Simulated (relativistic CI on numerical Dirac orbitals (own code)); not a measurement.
# Tm VI (Tm⁵⁺): levels and lines

Aim: the low levels of Tm⁵⁺, their labels and the strongest lines; runs with one setting changed show what the result hangs on.

Program: relativistic CI on numerical Dirac orbitals (own code) version 3. Level of theory: Dirac-Coulomb-Breit CI, KLI orbitals optimised for each configuration, model QED (radiative potential, 1s self-energy scaled to tabulated hydrogen-like ionisation energies), valence Slater integrals scaled by 0.85, P86 correlation energy added to each configuration. These are calculated values, not measurements, unless marked.

**1. The system**

| Property | Result |
| --- | --- |
| ion | Tm⁵⁺ (Tm VI) |
| nuclear charge | 69 |
| electrons | 64 |
| isotope | A = 169 |
| first configuration typed | [Kr] 4d10 4f11 5s2 5p5 |

The outer shells:

first configuration typed
```
[Kr] core
4d [↑↓][↑↓][↑↓][↑↓][↑↓]
4f [↑↓][↑↓][↑↓][↑↓][↑ ][↑ ][↑ ]
5s [↑↓]
5p [↑↓][↑↓][↑ ]
```

**2. Base run**

The run's settings:

```ini
atom Tm  Z=69  charge=5  electrons=64
nucleus A=169  rms_radius_fm=5.2256
hamiltonian dirac-coulomb  breit=on  qed=on  c_scale=1
orbitals kli  potential=per-configuration
slater_scale 0.85
correlation p86
mixing on
configurations
  [Kr] 4d10 4f11 5s2 5p5
  [Xe] 4f10
  [Xe] 4f9 5d
  [Kr] 4d10 4f13 5s2 5p3
  [Kr] 4d10 4f12 5s2 5p4
  [Kr] 4d10 4f11 5s 5p6
  [Xe] 4f9 6s
  [Kr] 4d10 4f10 5s2 5p5 6s
  [Xe] 4f9 6p
  [Xe] 4f9 5f
  [Kr] 4d10 4f11 5s2 5p4 6s
  [Kr] 4d10 4f13 5p5
  [Kr] 4d10 4f12 5s 5p5
  [Kr] 4d10 4f13 5s 5p4
  [Kr] 4d10 4f12 5p6
  [Kr] 4d10 4f10 5s 5p6 6s
  [Kr] 4d10 4f11 5p6 6p
end
```

Command:

```sh
python run_levels.py task.json out
```

The settings of every run stand in task.json; they run in order.

The program writes no log. Results of the run, from its result record (rounded, main fields):

```text
{
  "status": "converged",
  "levels [i, E_cm, J2, conf, term, w_term, jj, w_jj, g, tau_s]": [
    [0, 0, 16, "4f10 5s2 5p6", "5I", 0.9093, "4f7/2^4", 0.6159, 1.238, "-"],
    [1, 7042.5855, 14, "4f10 5s2 5p6", "5I", 0.9574, "4f5/2^5 4f7/2^5", 0.7782, 1.171, 0.06522],
    [2, 11703.027, 12, "4f10 5s2 5p6", "5I", 0.9252, "4f5/2^4 4f7/2^6", 0.5782, 1.073, 0.1375],
    [3, 14967.202, 10, "4f10 5s2 5p6", "5I", 0.8453, "4f5/2^4 4f7/2^6", 0.3437, 0.9251, 0.3605],
    [4, 17737.616, 8, "4f10 5s2 5p6", "5I", 0.8528, "4f5/2^4 4f7/2^6", 0.3732, 0.6304, 0.7098],
    [5, 20341.029, 10, "4f10 5s2 5p6", "5F", 0.6934, "4f7/2^4", 0.4672, 1.323, 0.3393],
    [6, 23614.599, 4, "4f10 5s2 5p6", "5S", 0.4882, "4f7/2^4", 0.6129, 1.609, "-"],
    [7, 24354.447, 16, "4f10 5s2 5p6", "3K", 0.6805, "4f5/2^5 4f7/2^5", 0.4019, 1.103, 0.02295],
    [8, 24849.845, 8, "4f10 5s2 5p6", "5F", 0.8818, "4f5/2^5 4f7/2^5", 0.4597, 1.33, 0.3295],
    [9, 27567.576, 6, "4f10 5s2 5p6", "5F", 0.8563, "4f5/2^5 4f7/2^5", 0.6985, 1.244, 0.5708],
    [10, 27601.955, 4, "4f10 5s2 5p6", "5F", 0.4172, "4f5/2^5 4f7/2^5", 0.4464, 1.331, 0.6298],
    [11, 28753.446, 12, "4f10 5s2 5p6", "5G", 0.5635, "4f7/2^4", 0.443, 1.254, 0.03342],
    [12, 29395.866, 2, "4f10 5s2 5p6", "5F", 0.6986, "4f5/2^5 4f7/2^5", 0.716, 0.1798, 0.2689],
    [13, 30484.593, 10, "4f10 5s2 5p6", "3G", 0.3731, "4f5/2^5 4f7/2^5", 0.4607, 1.225, 0.04257],
    [14, 30893.827, 14, "4f10 5s2 5p6", "3K", 0.8152, "4f5/2^5 4f7/2^5", 0.5306, 1.011, 0.02937],
    [15, 33125.819, 8, "4f10 5s2 5p6", "3G", 0.4342, "4f5/2^5 4f7/2^5", 0.5488, 1.096, 0.06409],
    [16, 33625.642, 18, "4f10 5s2 5p6", "3L", 0.8926, "4f5/2^5 4f7/2^5", 0.9645, 1.099, 0.2488],
    [17, 34395.831, 12, "4f10 5s2 5p6", "3H", 0.5378, "4f5/2^5 4f7/2^5", 0.6095, 1.216, 0.02266],
    [18, 35894.314, 10, "4f10 5s2 5p6", "5G", 0.6542, "4f5/2^5 4f7/2^5", 0.5188, 1.183, 0.02515],
    [19, 35912.421, 4, "4f10 5s2 5p6", "5F", 0.3756, "4f5/2^4 4f7/2^6", 0.5115, 1.024, 0.04071],
    [20, 36055.566, 12, "4f10 5s2 5p6", "3K", 0.8692, "4f5/2^4 4f7/2^6", 0.4676, 0.8825, 0.07023],
    [21, 37022.38, 8, "4f10 5s2 5p6", "3F", 0.2884, "4f7/2^4", 0.4438, 1.048, 0.02756],
    [22, 37913.725, 6, "4f10 5s2 5p6", "5G", 0.5776, "4f5/2^5 4f7/2^5", 0.7508, 0.9918, 0.133],
    [23, 39880.484, 4, "4f10 5s2 5p6", "5G", 0.3895, "4f5/2^4 4f7/2^6", 0.4104, 0.7248, 0.06633],
    [24, 40336.264, 20, "4f10 5s2 5p6", "3M", 0.971, "4f5/2^5 4f7/2^5", 0.8436, 1.096, 1.338],
    [25, 40918.593, 16, "4f10 5s2 5p6", "3L", 0.636, "4f5/2^4 4f7/2^6", 0.7248, 1.012, 0.02841],
    [26, 41636.709, 2, "4f10 5s2 5p6", "3P", 0.6401, "4f5/2^4 4f7/2^6", 0.567, 1.049, 0.02711],
    [27, 41688.058, 6, "4f10 5s2 5p6", "3D", 0.6264, "4f5/2^4 4f7/2^6", 0.7029, 1.193, 0.02636],
    [28, 42826.756, 16, "4f10 5s2 5p6", "1L", 0.5909, "4f5/2^4 4f7/2^6", 0.627, 0.9875, 0.05949],
    [29, 43849.388, 6, "4f10 5s2 5p6", "3F", 0.4877, "4f5/2^4 4f7/2^6", 0.4859, 1.01, 0.08248],
    [30, 44597.785, 8, "4f10 5s2 5p6", "5G", 0.3952, "4f5/2^4 4f7/2^6", 0.7788, 1.076, 0.0306],
    [31, 44616.548, 0, "4f10 5s2 5p6", "3P", 0.9771, "4f5/2^4 4f7/2^6", 0.7642, "-", 0.1518],
    [32, 45536.771, 4, "4f10 5s2 5p6", "3F", 0.3329, "4f5/2^4 4f7/2^6", 0.5524, 0.8098, 0.03247],
    [33, 45723.809, 14, "4f10 5s2 5p6", "3L", 0.5656, "4f5/2^5 4f7/2^5", 0.3884, 0.9529, 0.06152],
    [34, 45904.276, 8, "4f10 5s2 5p6", "3H", 0.3199, "4f5/2^5 4f7/2^5", 0.4631, 1.149, 0.01915],
    "... 365 more rows left out ..."
  ],
  "lines, the strongest and those to the lowest levels [upper, lower, type, S_au, A_per_s, branching]": [
    [1, 0, "M1", 24.41, 15.33, 1],
    [2, 1, "M1", 34.63, 7.272, 1],
    [3, 2, "M1", 32.53, 2.774, 1],
    [5, 2, "M1", 1.458, 2.305, 0.7819],
    [7, 0, "M1", 1.693, 38.81, 0.8906],
    [7, 1, "M1", 0.5789, 4.765, 0.1094],
    [11, 1, "M1", 1.246, 26.45, 0.884],
    [11, 2, "M1", 0.2515, 2.587, 0.08644],
    [13, 2, "M1", 0.767, 12.46, 0.5305],
    [14, 0, "M1", 0.05825, 3.089, 0.09071],
    [14, 1, "M1", 0.7193, 17.55, 0.5154],
    [14, 2, "M1", 0.5504, 6.995, 0.2054],
    [16, 0, "M1", 0.02874, 1.551, 0.3859],
    [17, 1, "M1", 0.8677, 36.85, 0.8349],
    [18, 2, "M1", 0.435, 15.1, 0.3797],
    [20, 2, "M1", 0.1523, 4.562, 0.3204],
    [25, 0, "M1", 0.02317, 2.519, 0.07156],
    [25, 1, "M1", 0.03118, 1.923, 0.05465]
  ],
  "n_levels_all": 9855,
  "total_energy [Ha]": -13551.136195,
  "configurations [conf, odd, states, E_av_cm, breit_Ha, qed_Ha, corr_Ha]": [
    ["4f11 5s2 5p5", 0, 2184, 180511, 13.45, 9.075, -4.387],
    ["4f10 5s2 5p6", 0, 1001, 62408.3, 13.46, 9.076, -4.38],
    ["4f9 5s2 5p6 5d", 1, 20020, 290793, 13.47, 9.077, -4.363],
    ["4f13 5s2 5p3", 0, 280, 508549, 13.44, 9.073, -4.401],
    ["4f12 5s2 5p4", 0, 1365, 330439, 13.44, 9.074, -4.394],
    ["4f11 5s 5p6", 1, 728, 450483, 13.45, 9.07, -4.384],
    ["4f9 5s2 5p6 6s", 1, 4004, 379451, 13.47, 9.078, -4.341],
    ["4f10 5s2 5p5 6s", 1, 12012, 447407, 13.46, 9.077, -4.348],
    ["4f9 5s2 5p6 6p", 0, 12012, 448878, 13.47, 9.077, -4.338],
    ["4f9 5s2 5p6 5f", 0, 28028, 540755, 13.47, 9.077, -4.337],
    ["4f11 5s2 5p4 6s", 1, 10920, 551603, 13.45, 9.076, -4.356],
    ["4f13 5p5", 0, 84, 1.01438e+06, 13.44, 9.064, -4.395],
    ["4f12 5s 5p5", 1, 1092, 584087, 13.44, 9.069, -4.391],
    ["4f13 5s 5p4", 1, 420, 746433, 13.44, 9.069, -4.398],
    "... 3 more rows left out ..."
  ],
  "radial 4f11 5s2 5p5 [Ha, bohr]": {"<r^-3>(4f)": 12.924, "<r^1>(4f)": 0.69985, "<r^2>(4f)": 0.61464, "<r^4>(4f)": 0.8709, "<r^6>(4f)": 2.3999, "F2(4f,4f)": 0.63232, "F4(4f,4f)": 0.39779, "F6(4f,4f)": 0.28648, "zeta(4f)": 0.012559, "<r^-3>(5p)": 96.79, "<r^1>(5p)": 1.3325, "<r^2>(5p)": 1.9969, "<r^4>(5p)": 5.8831, "F2(4f,5p)": 0.27535, "G2(4f,5p)": 0.13123, "G4(4f,5p)": 0.10428, "zeta(5p)": 0.17085},
  "radial 4f10 5s2 5p6 [Ha, bohr]": {"<r^-3>(4f)": 13.467, "<r^1>(4f)": 0.68037, "<r^2>(4f)": 0.57609, "<r^4>(4f)": 0.7445, "<r^6>(4f)": 1.8508, "F2(4f,4f)": 0.65403, "F4(4f,4f)": 0.41255, "F6(4f,4f)": 0.29744, "zeta(4f)": 0.013266}
}
```

It took 18 s on 1 thread, shared host.

The same levels in spectroscopic notation (° marks odd parity):

```tsv
level	energy (cm⁻¹)	LS purity (%)	jj purity (%)	radiative lifetime (s)
4f10 5s2 5p6 5I8	0.0	91	62	-
4f10 5s2 5p6 5I7	7042.6	96	78	0.065
4f10 5s2 5p6 5I6	11703.0	93	58	0.14
4f10 5s2 5p6 5I5	14967.2	85	34	0.36
4f10 5s2 5p6 5I4	17737.6	85	37	0.71
4f10 5s2 5p6 5F5	20341	69	47	0.34
4f10 5s2 5p6 5S2 + 3P	23615	49	61	-
4f10 5s2 5p6 3K8	24354	68	40	0.023
4f10 5s2 5p6 5F4	24850	88	46	0.33
4f10 5s2 5p6 5F3	27568	86	70	0.57
4f10 5s2 5p6 5F2 + 5S	27602	42	45	0.63
4f10 5s2 5p6 5G6	28753	56	44	0.033
4f10 5s2 5p6 5F1	29396	70	72	0.27
4f10 5s2 5p6 3G5 + 5F	30485	37	46	0.043
```

Where the configurations lie:

```tsv
configuration	levels among the lowest 60	parity	lowest (cm⁻¹)	highest (cm⁻¹)
4f10 5s2 5p6	60	even	0.0	64664
```

The strongest allowed lines among the lowest 400 of 9855 levels, ranked by gA:

```tsv
upper	lower	wavelength (nm)	A (1/s)
4f9 5s2 5p6 5d 5I°8	4f10 5s2 5p6 5I8	45.59	6.04e+08
4f9 5s2 5p6 5d 5H°7 + 5I°	4f10 5s2 5p6 5I8	45.07	4.5e+08
4f9 5s2 5p6 5d 5H°6 + 5I°	4f10 5s2 5p6 5I7	45.51	4.67e+08
4f9 5s2 5p6 5d 5H°7 + 5I°	4f10 5s2 5p6 5I7	46.54	3.97e+08
4f9 5s2 5p6 5d 5F°5 + 5G°	4f10 5s2 5p6 5F5	47.53	4.74e+08
4f9 5s2 5p6 5d 5H°5 + 5F°	4f10 5s2 5p6 5I6	45.74	4.46e+08
4f9 5s2 5p6 5d 5I°7 + 7I°	4f10 5s2 5p6 5I8	44.01	3.24e+08
4f9 5s2 5p6 5d 7K°7 + 5H°	4f10 5s2 5p6 5I8	44.85	3.18e+08
4f9 5s2 5p6 5d 5H°4 + 5D°	4f10 5s2 5p6 5I5	45.86	5.15e+08
4f9 5s2 5p6 5d 5I°7 + 7I°	4f10 5s2 5p6 5I7	45.41	2.5e+08
```

**3. Correlation estimate lda-sx**

The settings differ from step 2 so:

```diff
@@ -5,3 +5,3 @@
 slater_scale 0.85
-correlation p86
+correlation lda-sx
 mixing on
```

From the record:

```text
{
  "status": "converged",
  "levels [i, E_cm, J2, conf, term, w_term, w_jj]": [
    [0, 0, 16, "4f10 5s2 5p6", "5I", 0.9093, 0.616],
    [1, 7042.8055, 14, "4f10 5s2 5p6", "5I", 0.9574, 0.7782],
    [2, 11703.233, 12, "4f10 5s2 5p6", "5I", 0.9252, 0.5782],
    [3, 14967.295, 10, "4f10 5s2 5p6", "5I", 0.8453, 0.3437],
    [4, 17737.756, 8, "4f10 5s2 5p6", "5I", 0.8527, 0.3732],
    [5, 20340.251, 10, "4f10 5s2 5p6", "5F", 0.6933, 0.4672],
    [6, 23613.938, 4, "4f10 5s2 5p6", "5S", 0.4881, 0.613],
    [7, 24353.917, 16, "4f10 5s2 5p6", "3K", 0.6805, 0.4019],
    [8, 24849.146, 8, "4f10 5s2 5p6", "5F", 0.8818, 0.4597],
    [9, 27566.958, 6, "4f10 5s2 5p6", "5F", 0.8563, 0.6986],
    [10, 27601.367, 4, "4f10 5s2 5p6", "5F", 0.4171, 0.4465],
    [11, 28752.2, 12, "4f10 5s2 5p6", "5G", 0.5634, 0.443],
    "... 388 more rows left out ..."
  ],
  "n_levels_all": 9855,
  "total_energy [Ha]": -13553.467195,
  "configurations [conf, odd, states, E_av_cm, breit_Ha, qed_Ha, corr_Ha]": [
    ["4f11 5s2 5p5", 0, 2184, 179751, 13.45, 9.075, -6.722],
    ["4f10 5s2 5p6", 0, 1001, 62405.6, 13.46, 9.076, -6.711],
    ["4f9 5s2 5p6 5d", 1, 20020, 291187, 13.47, 9.077, -6.692],
    ["4f13 5s2 5p3", 0, 280, 506587, 13.44, 9.073, -6.741],
    ["4f12 5s2 5p4", 0, 1365, 329030, 13.44, 9.074, -6.732],
    ["4f11 5s 5p6", 1, 728, 449768, 13.45, 9.07, -6.718],
    ["4f9 5s2 5p6 6s", 1, 4004, 379658, 13.47, 9.078, -6.671],
    ["4f10 5s2 5p5 6s", 1, 12012, 446928, 13.46, 9.077, -6.682],
    ["4f9 5s2 5p6 6p", 0, 12012, 450084, 13.47, 9.077, -6.663],
    ["4f9 5s2 5p6 5f", 0, 28028, 541716, 13.47, 9.077, -6.664],
    ["4f11 5s2 5p4 6s", 1, 10920, 550577, 13.45, 9.076, -6.692],
    ["4f13 5p5", 0, 84, 1.01248e+06, 13.44, 9.064, -6.734],
    ["4f12 5s 5p5", 1, 1092, 582704, 13.44, 9.069, -6.728],
    ["4f13 5s 5p4", 1, 420, 744479, 13.44, 9.069, -6.738],
    "... 3 more rows left out ..."
  ]
}
```

Wall time 18 s (1 thread, shared host).

How the levels moved (cm⁻¹, from the main run's lowest level):

```tsv
level	main run	shift
4f10 5s2 5p6 5I7	7042.6	+0.2
4f10 5s2 5p6 5I6	11703.0	+0.2
4f10 5s2 5p6 5I5	14967.2	+0.1
4f10 5s2 5p6 5I4	17737.6	+0.1
4f10 5s2 5p6 5F5	20341	-0.8
4f10 5s2 5p6 5S2 + 3P	23615	-0.7
4f10 5s2 5p6 3K8	24354	-0.5
4f10 5s2 5p6 5F4	24850	-0.7
4f10 5s2 5p6 5F3	27568	-0.6
4f10 5s2 5p6 5F2 + 5S	27602	-0.6
4f10 5s2 5p6 5G6	28753	-1.2
4f10 5s2 5p6 5F1	29396	-0.7
```

(Continued in part 2 of 2.)
